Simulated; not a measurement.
# Mg3Au: which structure is lowest, part 2 of 3

2 trial structures of Mg3Au are relaxed, then compared.

DFT PBE, scalar-relativistic, plane waves, PAW.

### Step 4. Changed: dispersion d3bjatm, dr2_threshold 1.0e-08

Contents of input.yaml:

```yaml
crystal:
  lattice:
    - [4.7109042403, 0.0, 0.0]
    - [-2.3554521201, 4.0797627469, 0.0]
    - [0.0, 0.0, 8.547463756]
  atoms:
    - { symbol: Mg, position: [0.0, 0.0, 0.25] }
    - { symbol: Mg, position: [0.0, 0.0, 0.75] }
    - { symbol: Mg, position: [0.3333333333, 0.6666666667, 0.923314681] }
    - { symbol: Mg, position: [0.6666666667, 0.3333333333, 0.076685319] }
    - { symbol: Mg, position: [0.6666666667, 0.3333333333, 0.423314681] }
    - { symbol: Mg, position: [0.3333333333, 0.6666666667, 0.576685319] }
    - { symbol: Au, position: [0.3333333333, 0.6666666667, 0.25] }
    - { symbol: Au, position: [0.6666666667, 0.3333333333, 0.75] }
basis:
  ecutwfc: 420
kpoints:
  mp_grid: { grid: [12, 12, 6] }
hamiltonian:
  xc: pbe
  dispersion: d3bjatm
scf:
  occupations: { method: gaussian, width: 0.1 }
  convergence: { dr2_threshold: 1.0e-08 }
output:
  forces: true
  eigenvalues: true
  stress: true
```

The run is started by

```
> dft run input.yaml --threads 1 --pin off --max-ram 2560MiB --backend cpu --events-out ev --progress --plain --runs-dir out
```

Output (excerpt; [...] marks lines left out):

```text
Warning: output.stress: scf.convergence.dr2_threshold = 1e-8 eV is looser than the 8e-10 eV advised for a printed stress (1e-10 eV for each atom of the cell: 8). What an SCF threshold leaves in a stress goes as its square root, and in the free energy as the threshold itself, and one [...]
Warning: RAYON_NUM_THREADS=1 ignored (pool sized by the plan → 1); use --threads N
[...]
Pseudopotentials: kind: paw
Pseudopotential: Mg, paw, valence charge 10, recommended cutoff 420 eV (normal), Mg.paw
Pseudopotential: Au, paw, valence charge 19, recommended cutoff 420 eV (normal), Au.paw
[...]
  atom   2  Mg    -0.00000000     0.00000000     0.00000000
  atom   3  Mg     0.00000000    -0.00000000     0.01228168
  atom   4  Mg     0.00000000     0.00000000    -0.01228168
  atom   5  Mg     0.00000000     0.00000000     0.01228168
  atom   6  Mg    -0.00000000    -0.00000000    -0.01228168
  atom   7  Au     0.00000000     0.00000000     0.00000000
  atom   8  Au     0.00000000    -0.00000000     0.00000000
[...]
--- Stress (GPa, compression-positive) ---
       -2.523447      -0.000000       0.000000
       -0.000000      -2.523447       0.000000
        0.000000       0.000000      -2.570128
  P = ⅓ Tr σ = -2.5390 GPa (-25.390 kbar)
--- Band table (eV; the first three rows and the last of 76) ---
[...]
```

Wall time 29 s (1 thread of Arm Neoverse V2, shared host); peak memory 0.69 GiB.

```
    run     ending                                     energy change  pressure (GPa)  gap (eV)  force (eV/Å)  cycles     time
 step 3  converged                                                 0             0.0      0.00          0.00       -  2.1 min
variant  converged  -333.0 meV/atom (offset of the dispersion model)            -2.5      0.00          0.01       8     29 s
```

Changing the dispersion term and convergence setting moves the energy by -333.0 meV/atom, and the pressure goes from 0.0 to -2.5 GPa. The dispersion term adds attraction between atoms and pulls the pressure down.

### Step 5. Candidate B: anti-BiF3 (D0_3) type (Fm-3m, No. 225)

The structure is cubic, space group Fm-3m (No. 225). The conventional cell has a = 6.991 Å, b = 6.991 Å, c = 6.991 Å, α = 90.00°, β = 90.00°, γ = 90.00°. Mg (site symmetry m-3m) has 8 Mg at 3.03 Å as nearest neighbours. Mg (site symmetry -43m) is surrounded by 4 Mg at 3.03 Å and 4 Au at 3.03 Å. Around Au (site symmetry m-3m) lie 8 Mg at 3.03 Å.

```
Mg Au
1.0
     0.00000    3.49555    3.49555
     3.49555    0.00000    3.49555
     3.49555    3.49555    0.00000
Mg Au
3 1
Direct
  0.50000 0.50000 0.50000
  0.25000 0.25000 0.25000
  0.75000 0.75000 0.75000
  0.00000 0.00000 0.00000
```

### Step 6. Quick check of gap, pressure and forces (candidate B)

Contents of input.yaml:

```yaml
crystal:
  lattice:
    - [0.0, 3.4955537409, 3.4955537409]
    - [3.4955537409, 0.0, 3.4955537409]
    - [3.4955537409, 3.4955537409, 0.0]
  atoms:
    - { symbol: Mg, position: [0.5, 0.5, 0.5] }
    - { symbol: Mg, position: [0.25, 0.25, 0.25] }
    - { symbol: Mg, position: [0.75, 0.75, 0.75] }
    - { symbol: Au, position: [0.0, 0.0, 0.0] }
basis:
  ecutwfc: 420
kpoints:
  mp_grid: { grid: [4, 4, 4] }
hamiltonian:
  xc: pbe
scf:
  occupations: { method: gaussian, width: 0.1 }
  lower_state_search: "off"
output:
  forces: true
  stress: true
  eigenvalues: true
```

The run is started by

```
> dft run input.yaml --threads 1 --pin off --max-ram 2560MiB --backend cpu --events-out ev --progress --plain --runs-dir out
```

Output (excerpt; [...] marks lines left out):

```text
Warning: RAYON_NUM_THREADS=1 ignored (pool sized by the plan → 1); use --threads N
[...]
[... 4 set-up lines as earlier in the session ...]
[...]
Crystal: 4 atoms, lattice volume = 85.424 Å³
[...]
--- Forces (eV/Å), atoms counted from 1 ---
  atom   1  Mg     0.00000000    -0.00000000    -0.00000000
  atom   2  Mg    -0.00000000     0.00000000    -0.00000000
  atom   3  Mg    -0.00000000    -0.00000000     0.00000000
  atom   4  Au    -0.00000000     0.00000000    -0.00000000
[...]
--- Stress (GPa, compression-positive) ---
       -5.319819      -0.000000       0.000000
       -0.000000      -5.319819      -0.000000
        0.000000       0.000000      -5.319819
  P = ⅓ Tr σ = -5.3198 GPa (-53.198 kbar)
--- Band table (eV; the first three rows and the last of 8) ---
[...]
```

Wall time 1.1 s (1 thread of Arm Neoverse V2, shared host); peak memory 0.31 GiB.

From the probe: pressure -5.3 GPa, largest force 0.00 eV/Å, gap on this mesh none (metal). With stress or forces this large, a rough relaxation on a coarse mesh goes ahead of the careful one.

### Step 7. Rough relaxation on the coarse mesh (candidate B)

Edit input.yaml of step 6 so:

```diff
@@ -23 +23,6 @@
   eigenvalues: true
+relax:
+  adjacent_minimum: "off"
+  f_tol: 0.04
+  max_steps: 70
+  cell: { stress_tol: 0.4 }
```

The run is started by

```
> dft run input.yaml --threads 1 --pin off --max-ram 2560MiB --backend cpu --events-out ev --progress --plain --runs-dir out
```

Output:

```text
Warning: RAYON_NUM_THREADS=1 ignored (pool sized by the plan → 1); use --threads N
[... 9 set-up lines as earlier in the session ...]
Crystal: 4 atoms, lattice volume = 85.424 Å³
Basis set: ecut = 420 eV, 1687 PW (Γ), exchange–correlation on 72×72×72 points (8 copies of the dense FFT grid, shifted against one another)
Bands: 30, of which v1, the nominal top of the filled ones, is band 25 counted from 1 (24 counted from 0)
Symmetry: 48 space group operations
Space group: Fm-3m (ITA 225), of the structure as read, at distance tolerance 4.4e-5 Å
k-points: 8 of 64
[... 8 set-up lines as earlier in the session ...]
SCF iter   1: F=—  HF=-18921.848798 eV  |F-HF|=—  |Δ(HF+E_count)|=         —  Δρ=1.17e-3  dr2=1.41e-3  ethr=1.77e-3  ⟨swp⟩=5.6  Hψ=902  notcnv=0
preconditioner: auto → none  [insulator: Δε(μ)=0.824 eV  Ē_g=7.133 eV  σ=0.100 eV  W_gap=0.83  n_scr=14 (ndim 8)  ℏωp=16.6 eV  f_vac=0.000  D(μ)=3.03/eV (n_scr^D=14)  ε∞_Penn≈6.4]
SCF iter   2: F=—  HF=-18921.850234 eV  |F-HF|=—  |Δ(HF+E_count)|=   1.44e-3  Δρ=4.87e-4  dr2=1.81e-4  ethr=2.87e-6  ⟨swp⟩=2.5  Hψ=444  notcnv=0
SCF iter   3: F=—  HF=-18921.850238 eV  |F-HF|=—  |Δ(HF+E_count)|=   3.65e-6  Δρ=1.19e-4  dr2=1.06e-5  ethr=3.69e-7  ⟨swp⟩=2.0  Hψ=285  notcnv=0
SCF iter   4: F=—  HF=-18921.850226 eV  |F-HF|=—  |Δ(HF+E_count)|=   1.14e-5  Δρ=3.04e-5  dr2=4.32e-7  ethr=2.16e-8  ⟨swp⟩=2.0  Hψ=287  notcnv=0
iter 5 did not close the SCF: its close was put off for the readings that it lacked (scf_convergence_deferred on its scf_iter line)
SCF iter   5: F=-18921.850227 eV  HF=-18921.850227 eV  |F-HF|=2.55e-10  |Δ(HF+E_count)|=   3.01e-7  Δρ=3.57e-6  dr2=4.67e-9  ethr=8.82e-10  ⟨swp⟩=2.0  Hψ=335  notcnv=0
SCF iter   6: F=-18921.850227 eV  HF=-18921.850227 eV  |F-HF|=1.13e-10  |Δ(HF+E_count)|=   1.71e-9  Δρ=6.89e-7  dr2=1.16e-10  ethr=9.52e-12  ⟨swp⟩=3.5  Hψ=902  notcnv=0
SCF 1 converged in 6 iterations: F = -18921.850227 eV  dr2 = 1.16e-10
relax step   1: F+E_penalty+E_count = -18921.85022655 eV  Δ(F+E_penalty+E_count) = +0.000e0 eV  max|allowed force component| = 1.272e-17 eV/Å  Δτ_max = 0.0000 Å  P = -5.320 GPa  Ω = 85.424 Å³  (6 SCF iters, dr2 threshold 1.00e-7 eV, accepted)
Crystal: 4 atoms, lattice volume = 75.098 Å³
Basis set: ecut = 420 eV, 1459 PW (Γ), exchange–correlation on 72×72×72 points (8 copies of the dense FFT grid, shifted against one another)
[... 2 set-up lines as earlier in the session ...]
iter 1 solved again at ethr=1.39e-3 eV; its pass at ethr=3.10e-3 eV (dr2=6.82e-1 eV) is discarded
SCF iter   1: F=—  HF=-18922.193263 eV  |F-HF|=—  |Δ(HF+E_count)|=         —  Δρ=2.13e-2  dr2=6.89e-1  ethr=1.39e-3  ⟨swp⟩=1.0  Hψ=1144  notcnv=0
preconditioner: auto → none  [insulator: Δε(μ)=0.780 eV  Ē_g=7.448 eV  σ=0.100 eV  W_gap=0.67  n_scr=14 (ndim 8)  ℏωp=17.7 eV  f_vac=0.000  D(μ)=1.99/eV (n_scr^D=14)  ε∞_Penn≈6.6]
SCF iter   2: F=—  HF=-18922.040272 eV  |F-HF|=—  |Δ(HF+E_count)|=   1.53e-1  Δρ=5.58e-3  dr2=3.56e-2  ethr=1.39e-3  ⟨swp⟩=2.0  Hψ=337  notcnv=0
SCF iter   3: F=—  HF=-18922.030080 eV  |F-HF|=—  |Δ(HF+E_count)|=   1.02e-2  Δρ=1.47e-3  dr2=1.68e-3  ethr=7.26e-5  ⟨swp⟩=1.9  Hψ=317  notcnv=0
SCF iter   4: F=—  HF=-18922.029800 eV  |F-HF|=—  |Δ(HF+E_count)|=   2.80e-4  Δρ=2.05e-4  dr2=1.86e-5  ethr=3.43e-6  ⟨swp⟩=2.0  Hψ=429  notcnv=0
SCF iter   5: F=—  HF=-18922.029796 eV  |F-HF|=—  |Δ(HF+E_count)|=   3.86e-6  Δρ=3.30e-5  dr2=4.32e-7  ethr=3.80e-8  ⟨swp⟩=2.1  Hψ=378  notcnv=0
SCF iter   6: F=-18922.029796 eV  HF=-18922.029796 eV  |F-HF|=6.92e-9  |Δ(HF+E_count)|=   1.80e-7  Δρ=5.89e-6  dr2=1.17e-8  ethr=8.16e-10  ⟨swp⟩=7.4  Hψ=1070  notcnv=0
SCF 2 converged in 6 iterations: F = -18922.029796 eV  dr2 = 1.17e-8
relax step   2: F+E_penalty+E_count = -18922.02979587 eV  Δ(F+E_penalty+E_count) = -1.796e-1 eV  max|allowed force component| = 2.313e-17 eV/Å  Δτ_max = 0.0000 Å  P = +0.623 GPa  Ω = 75.098 Å³  energy of the carried Pulay correction = +9.906e-4 eV  (6 SCF iters, dr2 threshold 4.00e-7 eV, accepted)
Crystal: 4 atoms, lattice volume = 76.061 Å³
iter 1 solved again at ethr=1.30e-5 eV; its pass at ethr=3.10e-3 eV (dr2=6.38e-3 eV) is discarded
SCF iter   1: F=—  HF=-18922.032719 eV  |F-HF|=—  |Δ(HF+E_count)|=         —  Δρ=2.05e-3  dr2=6.76e-3  ethr=1.30e-5  ⟨swp⟩=1.0  Hψ=1049  notcnv=0
preconditioner: auto → none  [insulator: Δε(μ)=0.920 eV  Ē_g=7.801 eV  σ=0.100 eV  W_gap=0.67  n_scr=14 (ndim 8)  ℏωp=17.6 eV  f_vac=0.000  D(μ)=1.99/eV (n_scr^D=14)  ε∞_Penn≈6.1]
SCF iter   2: F=—  HF=-18922.031067 eV  |F-HF|=—  |Δ(HF+E_count)|=   1.65e-3  Δρ=5.21e-4  dr2=2.18e-4  ethr=1.30e-5  ⟨swp⟩=2.0  Hψ=291  notcnv=0
SCF iter   3: F=—  HF=-18922.030994 eV  |F-HF|=—  |Δ(HF+E_count)|=   7.22e-5  Δρ=1.55e-4  dr2=1.46e-5  ethr=4.46e-7  ⟨swp⟩=2.0  Hψ=300  notcnv=0
iter 4 did not close the SCF: its close was put off for the readings that it lacked (scf_convergence_deferred on its scf_iter line)
SCF iter   4: F=-18922.030991 eV  HF=-18922.030991 eV  |F-HF|=7.05e-8  |Δ(HF+E_count)|=   3.00e-6  Δρ=2.59e-5  dr2=2.70e-7  ethr=2.99e-8  ⟨swp⟩=2.0  Hψ=434  notcnv=0
iter 5 did not close the SCF: its close was put off for the readings that it lacked (scf_convergence_deferred on its scf_iter line)
SCF iter   5: F=-18922.030992 eV  HF=-18922.030992 eV  |F-HF|=4.35e-9  |Δ(HF+E_count)|=   9.64e-8  Δρ=4.41e-6  dr2=7.46e-9  ethr=5.51e-10  ⟨swp⟩=2.1  Hψ=371  notcnv=0
SCF iter   6: F=-18922.030992 eV  HF=-18922.030992 eV  |F-HF|=9.09e-11  |Δ(HF+E_count)|=  9.06e-10  Δρ=9.02e-7  dr2=3.20e-10  ethr=1.52e-11  ⟨swp⟩=2.1  Hψ=732  notcnv=0
SCF 3 converged in 6 iterations: F = -18922.030992 eV  dr2 = 3.20e-10
relax step   3: F+E_penalty+E_count = -18922.03099152 eV  Δ(F+E_penalty+E_count) = -1.196e-3 eV  max|allowed force component| = 6.014e-17 eV/Å  Δτ_max = 0.0000 Å  P = -0.182 GPa  Ω = 76.061 Å³  energy of the carried Pulay correction = +8.929e-4 eV  (6 SCF iters, dr2 threshold 4.00e-7 eV, accepted)
Basis set: ecut = 420 eV, 1459 PW (Γ), exchange–correlation on 64×64×64 points (8 copies of the dense FFT grid, shifted against one another)
[... 1 set-up line as earlier in the session ...]
iter 1 solved again at ethr=1.20e-8 eV; its pass at ethr=3.10e-3 eV (dr2=5.89e-6 eV) is discarded
SCF iter   1: F=—  HF=-18922.029998 eV  |F-HF|=—  |Δ(HF+E_count)|=         —  Δρ=1.53e-4  dr2=2.86e-6  ethr=1.20e-8  ⟨swp⟩=4.0  Hψ=1596  notcnv=0
preconditioner: auto → none  [insulator: Δε(μ)=0.911 eV  Ē_g=7.759 eV  σ=0.100 eV  W_gap=0.67  n_scr=14 (ndim 8)  ℏωp=17.6 eV  f_vac=0.000  D(μ)=2.00/eV (n_scr^D=14)  ε∞_Penn≈6.1]
SCF iter   2: F=—  HF=-18922.029979 eV  |F-HF|=—  |Δ(HF+E_count)|=   1.91e-5  Δρ=7.12e-5  dr2=5.70e-7  ethr=5.84e-9  ⟨swp⟩=2.0  Hψ=419  notcnv=0
SCF iter   3: F=—  HF=-18922.029980 eV  |F-HF|=—  |Δ(HF+E_count)|=   9.23e-7  Δρ=1.21e-5  dr2=3.14e-8  ethr=1.16e-9  ⟨swp⟩=2.0  Hψ=433  notcnv=0
iter 4 did not close the SCF: its close was put off for the readings that it lacked (scf_convergence_deferred on its scf_iter line)
SCF iter   4: F=-18922.029980 eV  HF=-18922.029980 eV  |F-HF|=2.33e-9  |Δ(HF+E_count)|=   3.53e-8  Δρ=2.37e-6  dr2=9.16e-10  ethr=6.40e-11  ⟨swp⟩=2.0  Hψ=433  notcnv=0
iter 5 did not close the SCF: its close was put off for the readings that it lacked (scf_convergence_deferred on its scf_iter line)
SCF iter   5: F=-18922.029980 eV  HF=-18922.029980 eV  |F-HF|=3.64e-12  |Δ(HF+E_count)|=   2.46e-9  Δρ=2.30e-7  dr2=1.81e-11  ethr=1.87e-12  ⟨swp⟩=2.0  Hψ=306  notcnv=0
SCF iter   6: F=-18922.029980 eV  HF=-18922.029980 eV  |F-HF|=1.09e-11  |Δ(HF+E_count)|=    0.00e0  Δρ=1.87e-8  dr2=1.54e-13  ethr=1.00e-12  ⟨swp⟩=2.1  Hψ=663  notcnv=0
SCF 4 converged in 6 iterations: F = -18922.029980 eV  dr2 = 1.54e-13
relax step   4: F+E_penalty+E_count = -18922.02997976 eV  Δ(F+E_penalty+E_count) = +1.012e-3 eV  max|allowed force component| = 2.082e-17 eV/Å  Δτ_max = 0.0000 Å  P = -0.178 GPa  Ω = 76.061 Å³  stress off target by 1.78e-1 GPa  SCF on the basis re-selected at this cell (its energy is not comparable with the rows above)  (6 SCF iters)
basis re-selected at this cell: Δ(F+E_penalty+E_count) = +1.012e-3 eV, ΔP = +0.004 GPa vs the last step (what re-selecting the basis moved, of the pressure what is left beyond the Pulay correction that the steps carried, after the strain that the cell walked since its last selection, with what the two solves' SCF thresholds leave and, on support functions, any second-order correction that the steps lacked; it is no measure of the basis error at this ecutwfc). The dense FFT grid was sized anew with the basis: this SCF ran on 32×32×32 points, the steps before it on 36×36×36, so part of this shift can come from that change (see relax.cell in the input reference). This SCF's stress stands 1.78e-1 GPa from its target on what of the cell is left free (relax.cell.stress_tol is 4.00e-1 GPa) and its largest allowed force component is 2.08e-17 eV/Å (relax.f_tol is 4.00e-2 eV/Å): within both
SCF converged after 6 iterations
Free energy (F): -18922.029980 eV
Harris-Foulkes:  -18922.029980 eV  (|F-HF|=1.09e-11)
Internal energy: -18922.019974 eV  (E = F + TS)
E sigma→0 (E₀):  -18922.024977 eV
Entropy (-TS):   -0.010006 eV (-2.502 meV/atom)
Fermi energy:    10.658001 eV
--- Per-component energies (eV) ---
  E_band       = -1359.772692
  E_kinetic    = 829.999164
  E_local      = -6873.931112  (includes V_loc(G=0)·N_el)
  E_nonlocal   = 356.833487
  E_hartree    = 2578.972693
  E_xc         = -315.874183
  E_vxc        = -388.659931  (∫ρ·V_xc dr)
  E_paw        = -10581.407689  (= ΣΔE_a)
  E_vpaw       = -441.961082  (= ΣTr[D̂ρ^β])
  E_aug_tail   = 0.001395  (compensation charges beyond the density's cutoff)
  E_ewald      = -4916.613728
  E_smearing   = -0.010006  (= −TS)
  E_closure    = -0.000000  (closes the sum)
  Σ components = -18922.029980   (vs F -18922.029980, Δ=0.00e0)
--- Forces (eV/Å), atoms counted from 1 ---
  atom   1  Mg     0.00000000    -0.00000000     0.00000000
  atom   2  Mg     0.00000000     0.00000000     0.00000000
  atom   3  Mg    -0.00000000    -0.00000000    -0.00000000
  atom   4  Au    -0.00000000    -0.00000000     0.00000000
  max |Σ_I F_I| component: 1.50e-17 eV/Å
--- Stress (GPa, compression-positive) ---
       -0.178317       0.000000       0.000000
        0.000000      -0.178317       0.000000
        0.000000       0.000000      -0.178317
  P = ⅓ Tr σ = -0.1783 GPa (-1.783 kbar)
--- Band table (eV; the first three rows and the last of 8) ---
  k-point 0: bands = ["-96.0795", "-66.1615", "-65.8145", "-65.8133", "-47.4658", "-47.4658", "-47.4658", "-32.9156", "-32.9156", "-32.9156", "-32.5708", "-32.5708", "-32.5708", "-32.5620", "-32.5620", "-32.5620", "1.8835", "5.1409", "5.1409", "5.1409", "5.4614", "5.4614", "11.6318", "11.6318", "11.6318", "13.1029", "13.3866", "13.3866", "13.3866", "14.3281"]
  k-point 1: bands = ["-96.0795", "-66.1615", "-65.8143", "-65.8135", "-47.4659", "-47.4658", "-47.4658", "-32.9158", "-32.9158", "-32.9156", "-32.5694", "-32.5694", "-32.5690", "-32.5640", "-32.5632", "-32.5632", "2.5320", "5.0515", "5.1992", "5.1992", "5.4575", "5.4575", "8.1856", "11.2468", "11.2468", "12.6066", "13.0982", "13.0982", "13.5819", "14.7635"]
  k-point 2: bands = ["-96.0795", "-66.1615", "-65.8139", "-65.8139", "-47.4659", "-47.4659", "-47.4659", "-32.9160", "-32.9160", "-32.9156", "-32.5669", "-32.5667", "-32.5667", "-32.5664", "-32.5657", "-32.5657", "3.8201", "4.9563", "5.1780", "5.1780", "5.5519", "5.5519", "5.7003", "10.9819", "10.9819", "12.2754", "12.2754", "12.3925", "12.9016", "16.8119"]
  k-point 7: bands = ["-96.0795", "-66.1614", "-65.8139", "-65.8139", "-47.4659", "-47.4659", "-47.4659", "-32.9164", "-32.9157", "-32.9157", "-32.5719", "-32.5705", "-32.5660", "-32.5660", "-32.5618", "-32.5618", "4.7811", "4.9850", "4.9850", "5.1473", "5.5326", "5.7696", "7.1435", "7.1435", "7.6926", "13.1248", "13.4384", "13.8813", "13.8813", "18.0427"]
--- Relaxed structure (3 steps of the walk, 3 accepted, 1 SCFs on fresh bases) ---
  F+E_penalty+E_count = -18922.02997976 eV   max|allowed force component| = 2.082e-17 eV/Å   (the final SCF, on the basis selected at the relaxed cell)
  cell:  # Å, volume = 76.0613 Å³
    - [-4.553988754400433e-34, 3.3628791100608932, 3.3628791100608932]
    - [3.3628791100608932, 7.643058049343398e-35, 3.3628791100608932]
    - [3.3628791100608932, 3.3628791100608932, 4.3629123031668495e-34]
  atoms:
    - { symbol: Mg, position: [0.5, 0.5, 0.5] }
    - { symbol: Mg, position: [0.25, 0.25, 0.25] }
    - { symbol: Mg, position: [0.75, 0.75, 0.75] }
    - { symbol: Au, position: [-7.532733126179821e-36, 1.58725448015932e-35, 1.169367142445058e-35] }
```

Run time: 4.6 s. Hardware: 1 thread of Arm Neoverse V2, shared host; peak memory 0.32 GiB.

Step by step:

| step | energy from step 1 (eV/cell) | largest force component (eV/Å) | pressure (GPa) | volume (Å³) |
| --- | --- | --- | --- | --- |
| 1 | 0.0000 | 0.0000 | -5.32 | 85.42 |
| 2 | -0.1796 | 0.0000 | 0.62 | 75.10 |
| 3 | -0.1808 | 0.0000 | -0.18 | 76.06 |
| 4 | -0.1798 | 0.0000 | -0.18 | 76.06 |

Step 1 is the start. Step 4 repeats the geometry before it on a plane-wave basis chosen anew for that cell, so its energy need not be comparable with the rows above.

Lengths and angles in the start's conventional setting:

|  | before | after | change |
| --- | --- | --- | --- |
| a (Å) | 6.991 | 6.726 | -3.8 % |
| b (Å) | 6.991 | 6.726 | -3.8 % |
| c (Å) | 6.991 | 6.726 | -3.8 % |
| volume (Å³/atom) | 21.36 | 19.02 | -11.0 % |
| shortest distance (Å) | 3.027 | 2.912 | -3.8 % |
| space group (0.01 Å) | Fm-3m | Fm-3m | same |

The run keeps the 48 symmetry operations of the start, so it could not have lowered the symmetry.

(Continued in part 3 of 3.)
